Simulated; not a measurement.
# CH4AlClFNSi: one molecule under many settings, part 2 of 2

Gaussian basis; the settings change from run to run. Earlier steps stand in the parts before.

## (9) PBE-QIDH/cc-pVTZ

Set apart from the defaults: atoms shaken by 0.03 Å, relativity set to scalar.

in.yaml

```yaml
crystal:
  periodic: [false, false, false]
  atoms:
    - {symbol: N, position_ang: [0.026159, -1.312521, -2.036250]}
    - {symbol: C, position_ang: [-0.022158, -0.089003, -1.948942]}
    - {symbol: Cl, position_ang: [-0.201156, 0.788325, -3.442877]}
    - {symbol: Al, position_ang: [-0.059914, 0.987754, -0.247387]}
    - {symbol: F, position_ang: [-0.189992, 2.604474, -0.440978]}
    - {symbol: Si, position_ang: [0.069054, -0.104803, 1.904098]}
    - {symbol: H, position_ang: [0.087564, -1.755910, -1.019115]}
    - {symbol: H, position_ang: [1.346230, -0.882393, 1.985092]}
    - {symbol: H, position_ang: [-1.033649, -1.064235, 2.047417]}
    - {symbol: H, position_ang: [0.076321, 0.894423, 3.031785]}
basis:
  gaussian: {orbitals: cc-pVTZ}
hamiltonian: {xc: {name: PBE-QIDH}, pseudopotentials: {relativity: scalar}}
output: {forces: true}
```

The run is started by

```console
dft run in.yaml --threads 4 --pin off --events-out ev --progress --plain --max-ram 10444MiB
```

What it wrote:

```text
Functional definition: PBE-QIDH
  name "PBE-QIDH"
  cite "Brémond, Sancho-García, Pérez-Jiménez & Adamo, J. Chem. Phys. 141, 031101 (2014) doi:10.1063/1.4890314"
  cite "Perdew, Burke & Ernzerhof, Phys. Rev. Lett. 77, 3865 (1996) doi:10.1103/PhysRevLett.77.3865"
  parameter a = 3^(-1/3)
  parameter c = 1/3
  exchange = (1 - a)*pbe_x + a*exact_x
  correlation = (1 - c)*pbe_c + c*(mp2_os + mp2_ss)
1474 factors; integrals over basis functions are off by at most 1.0e-3 eV
mean field evaluation 1: about -32334.3112 eV, gradient 4.7e1 eV
mean field evaluation 2: about -32334.5438 eV, gradient 4.8e1 eV
mean field evaluation 4: about -32338.9605 eV, gradient 3.6e0 eV
mean field evaluation 8: about -32339.0222 eV, gradient 4.9e-1 eV
mean field evaluation 16: about -32339.0236 eV, gradient 5.4e-4 eV
mean field -32339.02355389 eV, -1188.4371954281 hartree, gradient 3.4e-6 eV, S^2 0.000000; 0 other end points of the search recorded, 0 dependent functions left out
18 core orbitals not correlated: weight in the atoms' cores, before any rotation towards them, 1.000 or more for the frozen orbitals, at most 0.000 for the correlated occupied ones
reference -32339.02356908 eV, -1188.4371959862 hartree; 17, 17 occupied and 213, 213 virtual orbitals, 1474 factors
second order -30.56173451 eV of doubles, -0.00000000 eV of singles
the calculation of the forces begins
Total energy: -32349.21081392 eV, -1188.8115703289 hartree
Relativity: scalar
Atom 0 at     0.026159    -1.312521    -2.036250 Å, force     0.266679    -3.811332     2.621880 eV/Å
Atom 1 at    -0.022158    -0.089003    -1.948942 Å, force    -0.289411     2.494072     0.972973 eV/Å
Atom 2 at    -0.201156     0.788325    -3.442877 Å, force     0.055064     0.289480    -0.370981 eV/Å
Atom 3 at    -0.059914     0.987754    -0.247387 Å, force     0.062540    -0.475763    -0.759470 eV/Å
Atom 4 at    -0.189992     2.604474    -0.440978 Å, force    -0.034774     0.472526     0.063158 eV/Å
Atom 5 at     0.069054    -0.104803     1.904098 Å, force     0.546642     0.200846     0.519215 eV/Å
Atom 6 at     0.087564    -1.755910    -1.019115 Å, force    -0.073773     1.163159    -2.750589 eV/Å
Atom 7 at     1.346230    -0.882393     1.985092 Å, force    -0.211337     0.121106    -0.039099 eV/Å
Atom 8 at    -1.033649    -1.064235     2.047417 Å, force    -0.219149    -0.109025     0.098622 eV/Å
Atom 9 at     0.076321     0.894423     3.031785 Å, force    -0.102481    -0.345067    -0.355708 eV/Å
Dipole moment:     0.028835    -0.147848     0.702964 e Å
```

It took 18 s on 4 threads of Arm Neoverse V1, shared host; peak memory 0.82 GiB.

Largest force 4.634 eV/Å, dipole 3.45 D.

## (10) B97/def2-TZVPD

Set apart from the defaults: multiplicity 3, the search for lower states set to light.

in.yaml

```yaml
crystal:
  periodic: [false, false, false]
  atoms:
    - {symbol: N, position_ang: [0.040795, -1.353204, -1.962389]}
    - {symbol: C, position_ang: [-0.049366, -0.099473, -1.910963]}
    - {symbol: Cl, position_ang: [-0.162635, 0.759705, -3.442186]}
    - {symbol: Al, position_ang: [-0.075704, 0.996303, -0.264110]}
    - {symbol: F, position_ang: [-0.199899, 2.631127, -0.387384]}
    - {symbol: Si, position_ang: [0.081112, -0.116573, 1.908816]}
    - {symbol: H, position_ang: [0.101878, -1.756744, -1.025555]}
    - {symbol: H, position_ang: [1.351154, -0.891204, 1.990416]}
    - {symbol: H, position_ang: [-1.044571, -1.079624, 2.067195]}
    - {symbol: H, position_ang: [0.040436, 0.858489, 3.029059]}
basis:
  gaussian: {orbitals: def2-TZVPD}
magnetization: {spin_polarized: true, initial_magnetization: 2}
hamiltonian: {xc: {name: B97}}
scf: {lower_state_search: light}
output: {forces: true}
```

The command is unchanged.

What it wrote:

```text
Functional definition: B97
  name "B97"
  cite "Becke, J. Chem. Phys. 107, 8554 (1997) doi:10.1063/1.475007"
  parameter cx = 0.1943
  parameter cx0 = 0.8094
  parameter cx1 = 0.5073
  parameter cx2 = 0.7481
  parameter css0 = 0.1737
  parameter css1 = 2.3487
  parameter css2 = -2.4868
  parameter cos0 = 0.9454
  parameter cos1 = 0.7471
  parameter cos2 = -4.5961
  exchange = spin_sum(e_x_unif_s*poly(b97_u_x, cx0, cx1, cx2)) + cx*exact_x
  correlation = spin_sum(e_c_pw_same_spin*poly(b97_u_same, css0, css1, css2))
      + integral(e_c_pw_opposite_spin*poly(b97_u_opposite, cos0, cos1, cos2))
1612 factors; their error is unknown
mean field evaluation 1: about -32287.1360 eV, gradient 5.8e1 eV
mean field evaluation 2: about -32160.2529 eV, gradient 1.3e2 eV
mean field evaluation 4: about -32296.9139 eV, gradient 3.1e1 eV
mean field evaluation 8: about -32302.2181 eV, gradient 8.6e-1 eV
mean field evaluation 16: about -32302.2675 eV, gradient 1.1e-2 eV
mean field evaluation 32: about -32302.0293 eV, gradient 1.5e0 eV
mean field -32302.26754786 eV, -1187.0864371207 hartree, gradient 2.5e-5 eV, S^2 2.008448; 4 other end points of the search recorded, 0 dependent functions left out
the calculation of the forces begins
reference -32302.26759829 eV, -1187.0864389737 hartree; 36, 34 occupied and 246, 248 virtual orbitals, 1612 factors
Total energy: -32302.26759829 eV, -1187.0864389737 hartree
Atom 0 at     0.040795    -1.353204    -1.962389 Å, force     0.190836    -1.802976     1.819827 eV/Å
Atom 1 at    -0.049366    -0.099473    -1.910963 Å, force    -0.204462     2.123565    -1.514029 eV/Å
Atom 2 at    -0.162635     0.759705    -3.442186 Å, force    -0.027295     0.520762     0.329673 eV/Å
Atom 3 at    -0.075704     0.996303    -0.264110 Å, force     0.004272    -0.088124    -0.002538 eV/Å
Atom 4 at    -0.199899     2.631127    -0.387384 Å, force    -0.036099     0.445873    -0.113790 eV/Å
Atom 5 at     0.081112    -0.116573     1.908816 Å, force     0.013705    -0.144163     0.041459 eV/Å
Atom 6 at     0.101878    -1.756744    -1.025555 Å, force     0.063322    -1.079854    -0.505772 eV/Å
Atom 7 at     1.351154    -0.891204     1.990416 Å, force    -0.010863    -0.008330     0.004400 eV/Å
Atom 8 at    -1.044571    -1.079624     2.067195 Å, force     0.011951    -0.006564     0.002404 eV/Å
Atom 9 at     0.040436     0.858489     3.029059 Å, force    -0.005368     0.039811    -0.061634 eV/Å
Dipole moment:     0.039873    -0.396097     0.318535 e Å
```

Wall time 31 s (4 threads of Arm Neoverse V1, shared host); peak memory 1.4 GiB.

Largest force 2.616 eV/Å, dipole 2.45 D, ⟨S²⟩ 2.008.

## (11) All runs side by side

```csv
level,charge,multiplicity,geometry,functions,energy (eV),time
wB97/cc-pVTZ-DK,0,1,scaled,248,-32379.673,9.5 s
PBE0/aug-cc-pVTZ,0,3,relaxed,380,-32291.774,2.9 min
r2SCAN50/def2-TZVPD,0,1,relaxed,282,-32303.801,9.5 s
SVWN5/pcseg-2,0,1,relaxed,248,-32171.991,2.3 s
wB97M-V/def2-TZVPP,0,1,relaxed,275,-32307.484,15 s
wB97M-V/6-31G,0,1,relaxed,74,-32299.449,34 s
PBE0-DH/aug-pcseg-2,0,1,relaxed,380,-32292.999,55 s
PBE-QIDH/cc-pVTZ,0,1,shaken,248,-32349.211,18 s
B97/def2-TZVPD,0,3,relaxed,282,-32302.268,31 s
```

## (12) Results

This closing draws on all 2 parts.

| quantity | value |
| --- | --- |
| runs | 9 |
| quickest | SVWN5/pcseg-2, 2.3 s |
| slowest | PBE0/aug-cc-pVTZ, 2.9 min |
| spread of total energies, same state and geometry | 135.5 eV |
| dipole, same state and geometry | 2.97 to 3.80 D |

In words: PBE0/aug-cc-pVTZ took 76 times as long as SVWN5/pcseg-2. The jobs differ in tasks and options as well as level. The totals spread over 135 eV; they can't be compared across methods or bases. At the PBE0-D4/def2-TZVP geometry and in the same state, the sound runs without point charges leave forces up to 2.06 eV/Å (wB97M-V/6-31G), against 4.6 eV/Å where the atoms were moved. At that geometry and state the dipole changes by 28 % between the lowest and highest value.
